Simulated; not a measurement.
# AlNi2: debugging inputs

Aim, for AlNi2: alter the input in ways that users do by mistake, and trace each outcome to its cause.

Program: an electronic-structure code. Level of theory: DFT r2SCAN, scalar-relativistic, plane waves, PAW. These are calculated values, not measurements.

1 further run of the same task is left out (it didn't finish). Runs told in other sessions of the task aren't counted.

## Step 1: Starting point

Symmetry: P-3m1, No. 164, trigonal system. Conventional cell: a = 3.974 Å, b = 3.974 Å, c = 4.904 Å, α = 90.00°, β = 90.00°, γ = 120.00°. Around Al (site symmetry 3m) lie 8 Ni at 2.37 to 2.48 Å. Ni (site symmetry 3m) has 5 Al at 2.37 to 2.48 Å and 3 Ni at 2.47 Å in its first shell of neighbours. Around Ni (site symmetry -3m) lie 8 Ni at 2.45 to 2.47 Å and 6 Al at 2.75 Å. Ni (site symmetry -3m) is surrounded by 8 Ni at 2.45 to 2.77 Å and 6 Al at 2.48 Å.

Coordinates:

```
Al Ni
1.0
     3.97400    0.00000    0.00000
    -1.98700    3.44159    0.00000
     0.00000    0.00000    4.90426
Al Ni
2 4
Cartesian
  0.0000 2.2944 0.9312
  1.9870 1.1472 3.9731
  0.0000 2.2944 3.3600
  1.9870 1.1472 1.5443
  0.0000 0.0000 2.4521
  0.0000 0.0000 0.0000
```

The structure comes from the Materials Project (structure only); it is used as listed.

## Step 2: The base input

input.yaml

```yaml
crystal:
  lattice:
    - [3.9740030242, 0.0, 0.0]
    - [-1.9870015121, 3.4415875737, 0.0]
    - [0.0, 0.0, 4.90425882]
  atoms:
    - { symbol: Al, position: [0.33333333, 0.66666667, 0.18987406] }
    - { symbol: Al, position: [0.66666667, 0.33333333, 0.81012594] }
    - { symbol: Ni, position: [0.33333333, 0.66666667, 0.68511004] }
    - { symbol: Ni, position: [0.66666667, 0.33333333, 0.31488996] }
    - { symbol: Ni, position: [0.0, 0.0, 0.5] }
    - { symbol: Ni, position: [0.0, 0.0, 0.0] }
basis:
  ecutwfc: 500
kpoints:
  mp_grid: { grid: [12, 12, 8] }
hamiltonian:
  xc: r2scan
scf:
  occupations: { method: gaussian, width: 0.1 }
output:
  forces: true
  stress: true
  eigenvalues: true
  populations: true
  write_density: true
  write_potential: true
  elf: true
  volumetric_format: npy
```


Besides its fault, a trial may differ from the base in small things (no populations, a cap on cycles, a coarser mesh, a wider smearing) that keep it short.

## Step 3: Trial 1

input.yaml

```yaml
crystal:
  lattice:
    - [3.9740030242, 0.0, 0.0]
    - [-1.9870015121, 3.4415875737, 0.0]
    - [0.0, 0.0, 4.90425882]
  atoms:
    - { symbol: Al, position: [0.3333333333, 0.6666666667, 0.18987406] }
    - { symbol: Al, position: [0.6666666667, 0.3333333333, 0.81012594] }
    - { symbol: Ni, position: [0.3333333333, 0.6666666667, 0.68511004] }
    - { symbol: Ni, position: [0.6666666667, 0.3333333333, 0.31488996] }
    - { symbol: Ni, position: [0.0, 0.0, 0.5] }
    - { symbol: Ni, position: [0.0, 0.0, 0.0] }
basis:
  ecutwfc: 500
kpoints:
  mp_grid: { grid: [12, 12, 8] }
hamiltonian:
  xc: r2scan
scf:
  occupations: { method: fixed }
output:
  forces: true
  stress: true
  eigenvalues: true
```

Run with:

```sh
$ dft run input.yaml --threads 1 --pin off --max-ram 2560MiB --backend cpu --events-out ev --progress --plain --runs-dir out
```

Log (excerpt; [...] marks lines left out):

```text
Warning: RAYON_NUM_THREADS=1 ignored (pool sized by the plan → 1); use --threads N
[...]
Pseudopotentials: kind: paw
Pseudopotential: Al, paw, valence charge 3, recommended cutoff 500 eV (meta_gga), Al.paw
Pseudopotential: Ni, paw, valence charge 18, recommended cutoff 500 eV (meta_gga), Ni.paw
Functional definition: r2SCAN
[...]
Crystal: 6 atoms, lattice volume = 67.075 Å³
Basis set: ecut = 500 eV, 1727 PW (Γ), exchange–correlation on 120×120×144 points (64 copies of the dense FFT grid, shifted against one another)
Bands: 47, of which v1, the nominal top of the filled ones, is band 39 counted from 1 (38 counted from 0)
Symmetry: 12 space group operations
Space group: P-3m1 (ITA 164), of the structure as read, at distance tolerance 4.1e-5 Å
k-points: 131 of 1152
[...]
SCF iter   1: F=—  HF=-24463.903897 eV  |F-HF|=—  |Δ(HF+E_count)|=         —  Δρ=2.81e-2  dr2=3.96e-1  dr2_τ=1.87e-1  ethr=1.77e-3  ⟨swp⟩=4.8  Hψ=21182  notcnv=0  defer=762
[...]
SCF iter  14: F=-24464.132032 eV  HF=-24464.132032 eV  |F-HF|=7.05e-9  |Δ(HF+E_count)|=   3.30e-8  Δρ=4.18e-6  dr2=8.84e-9  dr2_τ=8.64e-11  ethr=1.28e-10  ⟨swp⟩=10.1  Hψ=35505  notcnv=0
[...]
SCF converged after 14 iterations
Free energy (F): -24464.132032 eV
[...]
E sigma→0 (E₀):  -24464.132032 eV
Fermi energy:    19.615486 eV
[...]
--- Forces (eV/Å), atoms counted from 1 ---
  atom   1  Al    -0.00000000    -0.00000000    -0.21410247
  atom   2  Al     0.00000000     0.00000000     0.21410247
  atom   3  Ni     0.00000000     0.00000000    -0.08588816
  atom   4  Ni     0.00000000    -0.00000000     0.08588816
  atom   5  Ni    -0.00000000    -0.00000000     0.00000000
  atom   6  Ni    -0.00000000    -0.00000000     0.00000000
[...]
--- Stress (GPa, compression-positive) ---
        2.805349       0.000000      -0.000000
        0.000000       2.805349       0.000000
       -0.000000       0.000000       1.494666
  P = ⅓ Tr σ = 2.3685 GPa (23.685 kbar)
--- Band table (eV; the first three rows and the last of 131) ---
[...]
```

It took 71 s on 1 thread of Intel Xeon Platinum 8259CL at 2.50GHz (Skylake/Cascade Lake), shared host; peak memory 0.8 GiB.

**Diagnosis.** The run finishes without an error. The fault is fixed occupations on a metal. Bands cross the Fermi level, so no fixed count of filled bands holds at every k-point. It gives an energy at zero smearing 127 meV per atom above the sound run's, a pressure of 2.4 GPa against 0.7 and a largest force of 0.21 eV/Å against 0.01. Remedy: a smearing.

## Step 4: Trial 2

input.yaml

```yaml
crystal:
  lattice:
    - [7.5097803272, 0.0, 0.0]
    - [-3.7548901636, 6.5036605402, 0.0]
    - [0.0, 0.0, 9.2677097077]
  atoms:
    - { symbol: Al, position: [0.3333333333, 0.6666666667, 0.18987406] }
    - { symbol: Al, position: [0.6666666667, 0.3333333333, 0.81012594] }
    - { symbol: Ni, position: [0.3333333333, 0.6666666667, 0.68511004] }
    - { symbol: Ni, position: [0.6666666667, 0.3333333333, 0.31488996] }
    - { symbol: Ni, position: [0.0, 0.0, 0.5] }
    - { symbol: Ni, position: [0.0, 0.0, 0.0] }
basis:
  ecutwfc: 500
kpoints:
  mp_grid: { grid: [3, 3, 2] }
hamiltonian:
  xc: r2scan
scf:
  occupations: { method: gaussian, width: 0.1 }
  max_iter: 73
output:
  forces: true
  stress: true
  eigenvalues: true
```

Run with:

```sh
$ dft run input.yaml --threads 1 --pin off --max-ram 2560MiB --backend cpu --events-out ev --progress --plain --runs-dir out
```

Log:

```text
Warning: RAYON_NUM_THREADS=1 ignored (pool sized by the plan → 1); use --threads N
Engine: dft, x86_64-unknown-linux-gnu
Pseudopotentials: kind: paw
Pseudopotential: Al, paw, valence charge 3, recommended cutoff 500 eV (meta_gga), Al.paw
Pseudopotential: Ni, paw, valence charge 18, recommended cutoff 500 eV (meta_gga), Ni.paw
Functional definition: r2SCAN
  parameter k0 = 0.174
  parameter k1 = 0.065
  parameter a1 = 4.9479
  exchange = r2scan_x(k0 = k0, k1 = k1, a1 = a1)
  correlation = r2scan_c
Crystal: 6 atoms, lattice volume = 452.645 Å³
Basis set: ecut = 500 eV, 11511 PW (Γ), exchange–correlation on 240×240×288 points (64 copies of the dense FFT grid, shifted against one another)
Bands: 47, of which v1, the nominal top of the filled ones, is band 39 counted from 1 (38 counted from 0)
Symmetry: 12 space group operations
Space group: P-3m1 (ITA 164), of the structure as read, at distance tolerance 7.7e-5 Å
k-points: 6 of 18
Non-local potential: Al, projectors of the file, l = 0: 2, l = 1: 2, l = 2: 1
Non-local potential: Ni, projectors of the file, l = 0: 3, l = 1: 2, l = 2: 3, l = 3: 1
PAW form: soft (Blöchl's): semilocal exchange-correlation on the pseudo side does not see the compensation charge
PAW frozen core: Al, regenerated for the run's functional (the file was generated under x = pbe(κ = 0.804, μ = 0.2195149727645171), c = pbe(β = 0.06672455060314922))
PAW frozen core: Ni, regenerated for the run's functional (the file was generated under x = pbe(κ = 0.804, μ = 0.2195149727645171), c = pbe(β = 0.06672455060314922))
PAW one-centre angular grid: Al, 302 points (default); XC on 160 Gauss nodes
PAW one-centre angular grid: Ni, 590 points (default); XC on 160 Gauss nodes
Initial density: superposition of atomic densities (neutral atoms: chi_scale 0, normalization atom), corrected by the library's trained network
Initial wavefunctions: pseudopotential atomic-orbital guess
Functional: x = r2scan, c = r2scan; τ floored in thin density (d = 2e-4 eV/Å³)
SCF iter   1: F=—  HF=-24436.796725 eV  |F-HF|=—  |Δ(HF+E_count)|=         —  Δρ=7.91e-2  dr2=2.48e1  dr2_τ=4.15e-1  ethr=1.77e-3  ⟨swp⟩=6.3  Hψ=959  notcnv=0
preconditioner: auto → LDOS  [metal: Δε(μ)=0.054 eV  Ē_g=2.009 eV  σ=0.100 eV  W_gap=0.29  n_scr=60 (ndim 8)  ℏωp=11.8 eV  f_vac=0.243  D(μ)=16.96/eV (n_scr^D=120)  β→1.0]
SCF iter   2: F=—  HF=-24444.622620 eV  |F-HF|=—  |Δ(HF+E_count)|=    7.83e0  Δρ=3.88e-1  dr2=7.92e2  dr2_τ=4.13e0  ethr=1.77e-3  ⟨swp⟩=5.7  Hψ=709  notcnv=0  defer=7  recentre
SCF iter   3: F=—  HF=-24437.077722 eV  |F-HF|=—  |Δ(HF+E_count)|=    7.54e0  Δρ=1.44e-1  dr2=1.17e2  dr2_τ=8.60e-1  ethr=1.77e-3  ⟨swp⟩=3.5  Hψ=780  notcnv=0
SCF iter   4: F=—  HF=-24437.933137 eV  |F-HF|=—  |Δ(HF+E_count)|=   8.55e-1  Δρ=1.16e-1  dr2=6.55e1  dr2_τ=4.00e-1  ethr=1.77e-3  ⟨swp⟩=2.3  Hψ=501  notcnv=0  defer=5
SCF iter   5: F=—  HF=-24436.607927 eV  |F-HF|=—  |Δ(HF+E_count)|=    1.33e0  Δρ=6.87e-2  dr2=2.49e1  dr2_τ=1.55e-1  ethr=1.77e-3  ⟨swp⟩=2.0  Hψ=495  notcnv=0  defer=5
SCF iter   6: F=—  HF=-24436.182565 eV  |F-HF|=—  |Δ(HF+E_count)|=   4.25e-1  Δρ=4.52e-2  dr2=9.47e0  dr2_τ=4.96e-2  ethr=1.77e-3  ⟨swp⟩=2.7  Hψ=453  notcnv=0  defer=7
SCF iter   7: F=—  HF=-24435.928200 eV  |F-HF|=—  |Δ(HF+E_count)|=   2.54e-1  Δρ=7.07e-2  dr2=2.74e1  dr2_τ=1.50e-1  ethr=1.77e-3  ⟨swp⟩=2.3  Hψ=403  notcnv=0  defer=7  recentre
SCF iter   8: F=—  HF=-24436.084660 eV  |F-HF|=—  |Δ(HF+E_count)|=   1.56e-1  Δρ=4.54e-2  dr2=1.08e1  dr2_τ=5.32e-2  ethr=1.77e-3  ⟨swp⟩=1.8  Hψ=341  notcnv=0  defer=7
SCF iter   9: F=—  HF=-24436.091668 eV  |F-HF|=—  |Δ(HF+E_count)|=   7.01e-3  Δρ=1.01e-1  dr2=5.54e1  dr2_τ=2.89e-1  ethr=1.77e-3  ⟨swp⟩=3.0  Hψ=463  notcnv=0  defer=7  recentre
SCF iter  10: F=—  HF=-24435.887049 eV  |F-HF|=—  |Δ(HF+E_count)|=   2.05e-1  Δρ=3.95e-2  dr2=8.42e0  dr2_τ=4.43e-2  ethr=1.77e-3  ⟨swp⟩=2.8  Hψ=362  notcnv=0  defer=3
[... 31 lines left out ...]
SCF iter  42: F=-24435.867778 eV  HF=-24435.868170 eV  |F-HF|=3.92e-4  |Δ(HF+E_count)|=   5.17e-4  Δρ=7.98e-4  dr2=9.62e-4  dr2_τ=8.55e-6  ethr=1.44e-6  ⟨swp⟩=2.0  Hψ=517  notcnv=0  defer=4
SCF iter  43: F=-24435.866075 eV  HF=-24435.868451 eV  |F-HF|=2.38e-3  |Δ(HF+E_count)|=   2.81e-4  Δρ=1.12e-3  dr2=3.28e-3  dr2_τ=3.60e-5  ethr=1.23e-6  ⟨swp⟩=1.0  Hψ=299  notcnv=0  defer=4  recentre
SCF iter  44: F=-24435.864709 eV  HF=-24435.868966 eV  |F-HF|=4.26e-3  |Δ(HF+E_count)|=   5.15e-4  Δρ=1.67e-3  dr2=5.90e-3  dr2_τ=7.52e-5  ethr=1.23e-6  ⟨swp⟩=7.2  Hψ=1307  notcnv=0
Mixer restart at iter 44: flushing history
iteration 44: the SCF's residuals had fallen too slowly under its mixing. It goes on by minimising its free energy, and can end on another state than longer mixing would; under `scf.algorithm: density_mixing` no SCF does so, but by `scf.convergence.dm_fallback`
SCF iter  45: F=—  HF=-24435.871835 eV  |F-HF|=—  |Δ(HF+E_count)|=   2.87e-3  Δρ=1.88e-3  dr2=8.27e-3  dr2_τ=7.36e-5  ethr=1.23e-6  ⟨swp⟩=4.2  Hψ=1962  notcnv=0
SCF iter  46: F=—  HF=-24435.882260 eV  |F-HF|=—  |Δ(HF+E_count)|=   1.04e-2  Δρ=2.00e-2  dr2=2.21e0  dr2_τ=1.07e-2  ethr=1.23e-6  ⟨swp⟩=4.7  Hψ=1515  notcnv=0
SCF iter  47: F=—  HF=-24435.871864 eV  |F-HF|=—  |Δ(HF+E_count)|=   1.04e-2  Δρ=4.45e-4  dr2=9.77e-4  dr2_τ=4.91e-6  ethr=1.23e-6  ⟨swp⟩=4.5  Hψ=1303  notcnv=0
SCF iter  48: F=—  HF=-24435.871857 eV  |F-HF|=—  |Δ(HF+E_count)|=   7.19e-6  Δρ=1.46e-5  dr2=3.86e-7  dr2_τ=9.64e-9  ethr=1.23e-6  ⟨swp⟩=2.5  Hψ=874  notcnv=0
SCF iter  49: F=-24435.871857 eV  HF=-24435.871857 eV  |F-HF|=1.09e-8  |Δ(HF+E_count)|=   5.18e-8  Δρ=2.01e-6  dr2=1.06e-8  dr2_τ=4.26e-11  ethr=1.28e-10  ⟨swp⟩=4.0  Hψ=1239  notcnv=0
SCF iter  50: F=-24435.871857 eV  HF=-24435.871857 eV  |F-HF|=9.75e-9  |Δ(HF+E_count)|=  7.28e-12  Δρ=1.90e-6  dr2=9.50e-9  dr2_τ=4.24e-11  ethr=1.36e-11  ⟨swp⟩=3.0  Hψ=1224  notcnv=0
SCF 1 converged in 50 iterations: F = -24435.871857 eV  dr2 = 9.50e-9
SCF converged after 50 iterations
Free energy (F): -24435.871857 eV
Harris-Foulkes:  -24435.871857 eV  (|F-HF|=9.75e-9)
Internal energy: -24435.593217 eV  (E = F + TS)
E sigma→0 (E₀):  -24435.732537 eV
Entropy (-TS):   -0.278640 eV (-46.440 meV/atom)
Fermi energy:    -0.879318 eV
--- Per-component energies (eV) ---
  E_band       = -2474.051525
  E_kinetic    = 1152.384066
  E_local      = -25692.262234  (includes V_loc(G=0)·N_el)
  E_nonlocal   = 2676.509347
  E_hartree    = 11105.478498
  E_xc         = -344.190485
  E_vxc        = -466.215089  (∫ρ·V_xc dr)
  E_paw        = -7598.506867  (= ΣΔE_a)
  E_vpaw       = -2389.724889  (= ΣTr[D̂ρ^β])
  E_aug_tail   = 0.000941  (compensation charges beyond the density's cutoff)
  E_vtau       = 34.295418  (kinetic-family band-sum trace: ∫τ·v_τ [+ j·A + Jᵃ·Aᵃ] dr)
  E_ewald      = -5733.685993
  E_core_change = -1.320490  (= ΣΔE_core)
  E_smearing   = -0.278640  (= −TS)
  E_closure    = -0.000000  (closes the sum)
  Σ components = -24435.871857   (vs F -24435.871857, Δ=0.00e0)
--- Forces (eV/Å), atoms counted from 1 ---
  atom   1  Al     0.00000000    -0.00000000     0.08142850
  atom   2  Al    -0.00000000     0.00000000    -0.08142850
  atom   3  Ni     0.00000000    -0.00000000     0.01785560
  atom   4  Ni     0.00000000     0.00000000    -0.01785560
  atom   5  Ni     0.00000000     0.00000000     0.00000000
  atom   6  Ni     0.00000000     0.00000000     0.00000000
  max |Σ_I F_I| component: 2.08e-17 eV/Å
--- Stress (GPa, compression-positive) ---
       -2.874232      -0.000000      -0.000000
       -0.000000      -2.874232       0.000000
       -0.000000       0.000000      -2.612604
  P = ⅓ Tr σ = -2.7870 GPa (-27.870 kbar)
--- Band table (eV; the first three rows and the last of 6) ---
  k-point 0: bands = ["-105.9594", "-105.9594", "-105.9195", "-105.8893", "-64.9749", "-64.9508", "-64.9508", "-64.9508", "-64.9508", "-64.9502", "-64.9502", "-64.9325", "-64.8816", "-64.8816", "-64.8753", "-64.8753", "-5.4669", "-5.1988", "-1.7403", "-1.2122", "-1.2122", "-1.1854", "-1.1422", "-1.1422", "-1.1365", "-1.1303", "-1.1214", "-1.1214", "-1.1034", "-1.1034", "-1.0331", "-1.0331", "-1.0153", "-1.0153", "-0.9912", "-0.9651", "-0.9651", "-0.9203", "-0.9203", "-0.8752", "-0.7962", "0.0411", "0.0644", "0.0644", "0.3025", "0.3025", "0.4971"]
  k-point 1: bands = ["-105.9594", "-105.9594", "-105.9195", "-105.8893", "-64.9749", "-64.9508", "-64.9508", "-64.9508", "-64.9508", "-64.9502", "-64.9502", "-64.9325", "-64.8816", "-64.8816", "-64.8753", "-64.8753", "-5.4237", "-5.2417", "-1.8661", "-1.3483", "-1.1944", "-1.1944", "-1.1706", "-1.1706", "-1.1437", "-1.1288", "-1.1094", "-1.1094", "-1.1086", "-1.1086", "-1.0454", "-1.0454", "-1.0158", "-1.0158", "-0.9723", "-0.9450", "-0.9450", "-0.9446", "-0.9273", "-0.9273", "-0.2733", "-0.0832", "0.1447", "0.1447", "0.2584", "0.2584", "0.3598"]
  k-point 2: bands = ["-105.9594", "-105.9594", "-105.9195", "-105.8893", "-64.9749", "-64.9508", "-64.9508", "-64.9508", "-64.9508", "-64.9502", "-64.9502", "-64.9325", "-64.8816", "-64.8816", "-64.8753", "-64.8753", "-5.3821", "-5.2302", "-1.8128", "-1.3349", "-1.2122", "-1.1908", "-1.1755", "-1.1446", "-1.1395", "-1.1346", "-1.1254", "-1.1104", "-1.1053", "-1.0997", "-1.0470", "-1.0166", "-1.0081", "-1.0032", "-0.9989", "-0.9567", "-0.9522", "-0.9306", "-0.9298", "-0.9074", "-0.7526", "-0.5145", "-0.2871", "-0.0065", "0.3440", "0.4075", "0.6767"]
  k-point 5: bands = ["-105.9594", "-105.9594", "-105.9195", "-105.8893", "-64.9749", "-64.9508", "-64.9508", "-64.9508", "-64.9508", "-64.9502", "-64.9502", "-64.9325", "-64.8816", "-64.8816", "-64.8753", "-64.8753", "-5.2868", "-5.2868", "-1.5877", "-1.5877", "-1.5143", "-1.2678", "-1.1827", "-1.1827", "-1.1480", "-1.1480", "-1.1453", "-1.1142", "-1.1142", "-1.1046", "-1.0896", "-1.0896", "-0.9990", "-0.9990", "-0.9806", "-0.9752", "-0.9752", "-0.9418", "-0.9223", "-0.9073", "-0.9073", "-0.8899", "0.5076", "0.5076", "0.5707", "0.6523", "0.7488"]
```

Run time: 4.9 min. Hardware: 1 thread of Intel Xeon Platinum 8259CL at 2.50GHz (Skylake/Cascade Lake), shared host; peak memory 1.8 GiB.

What went wrong: The run finishes without an error. The fault is lattice vectors in bohr read as angstrom. Every length is 1.89 times too long, so the atoms are nearly free. It gives an energy at zero smearing 4.86 eV per atom above the sound run's, a pressure of -2.8 GPa against 0.7 and a largest force of 0.08 eV/Å against 0.01. The cure is the vectors in angstrom.

## Step 5: Trial 3: the input is changed

input.yaml

```yaml
crystal:
  lattice:
    - [3.9740030242, 0.0, 0.0]
    - [-1.9870015121, 3.4415875737, 0.0]
    - [0.0, 0.0, 4.90425882]
  atoms:
    - { symbol: Al, position: [0.0, 0.0, 0.0] }
    - { symbol: Al, position: [0.6666666667, 0.3333333333, 0.81012594] }
    - { symbol: Ni, position: [0.3333333333, 0.6666666667, 0.68511004] }
    - { symbol: Ni, position: [0.6666666667, 0.3333333333, 0.31488996] }
    - { symbol: Ni, position: [0.0, 0.0, 0.5] }
    - { symbol: Ni, position: [0.3333333333, 0.6666666667, 0.18987406] }
basis:
  ecutwfc: 500
kpoints:
  mp_grid: { grid: [12, 12, 8] }
hamiltonian:
  xc: r2scan
scf:
  occupations: { method: gaussian, width: 0.1 }
  max_iter: 65
output:
  forces: true
  stress: true
  eigenvalues: true
```

Run with:

```sh
$ dft run input.yaml --threads 1 --pin off --max-ram 2560MiB --backend cpu --events-out ev --progress --plain --runs-dir out
```

Log (excerpt; [...] marks lines left out):

```text
Warning: RAYON_NUM_THREADS=1 ignored (pool sized by the plan → 1); use --threads N
[...]
Pseudopotentials: kind: paw
Pseudopotential: Al, paw, valence charge 3, recommended cutoff 500 eV (meta_gga), Al.paw
Pseudopotential: Ni, paw, valence charge 18, recommended cutoff 500 eV (meta_gga), Ni.paw
Functional definition: r2SCAN
[...]
Crystal: 6 atoms, lattice volume = 67.075 Å³
Basis set: ecut = 500 eV, 1727 PW (Γ), exchange–correlation on 120×120×144 points (64 copies of the dense FFT grid, shifted against one another)
Bands: 47, of which v1, the nominal top of the filled ones, is band 39 counted from 1 (38 counted from 0)
Symmetry: 6 space group operations
Space group: P3m1 (ITA 156), of the structure as read, at distance tolerance 4.1e-5 Å
k-points: 131 of 1152 (time reversal used)
[...]
SCF iter   1: F=—  HF=-24463.490184 eV  |F-HF|=—  |Δ(HF+E_count)|=         —  Δρ=2.84e-2  dr2=4.56e-1  dr2_τ=1.86e-1  ethr=1.77e-3  ⟨swp⟩=6.1  Hψ=24024  notcnv=0  defer=22
[...]
SCF iter  13: F=-24463.680019 eV  HF=-24463.680019 eV  |F-HF|=6.88e-8  |Δ(HF+E_count)|=   6.38e-8  Δρ=1.28e-5  dr2=7.97e-8  dr2_τ=5.51e-10  ethr=1.28e-10  ⟨swp⟩=9.5  Hψ=33289  notcnv=0
[...]
SCF converged after 13 iterations
Free energy (F): -24463.680019 eV
[...]
E sigma→0 (E₀):  -24463.668969 eV
Entropy (-TS):   -0.022100 eV (-3.683 meV/atom)
Fermi energy:    15.686196 eV
[...]
--- Forces (eV/Å), atoms counted from 1 ---
  atom   1  Al     0.00000000     0.00000000     1.46970116
  atom   2  Al    -0.00000000    -0.00000000    -1.19511686
  atom   3  Ni     0.00000000     0.00000000    -0.00919876
  atom   4  Ni     0.00000000     0.00000000    -0.21164090
  atom   5  Ni     0.00000000    -0.00000000     0.21792279
  atom   6  Ni    -0.00000000    -0.00000000    -0.27169081
[...]
--- Stress (GPa, compression-positive) ---
        6.899462       0.000000       0.000000
        0.000000       6.899462       0.000000
        0.000000       0.000000      -2.371438
  P = ⅓ Tr σ = 3.8092 GPa (38.092 kbar)
--- Band table (eV; the first three rows and the last of 131) ---
[...]
```

Run time: 100 s. Hardware: 1 thread of Intel Xeon Platinum 8259CL at 2.50GHz (Skylake/Cascade Lake), shared host; peak memory 0.72 GiB.

Cause: The run ends without an error, yet its numbers are not those of the crystal and state that were meant. The fault is two atoms' positions swapped. Two unlike atoms sit on each other's sites. It gives an energy at zero smearing 204 meV per atom above the sound run's, a pressure of 3.8 GPa against 0.7 and a largest force of 1.47 eV/Å against 0.01. The cure is the atoms on their own sites.

## Step 6: Results

```
quantity                                                              value
 trial 1              fixed occupations on a metal: converged, wrong result
 trial 2  lattice vectors in bohr read as angstrom: converged, wrong result
 trial 3              two atoms' positions swapped: converged, wrong result
```

In words: Of the 3 altered inputs in this session: 3 finished with a wrong result. Those that finish are the dangerous kind: their numbers look like results, and only the log's warnings or a comparison with a sound run give them away. The final runs have no spin polarisation, so a magnetic state may lie lower.
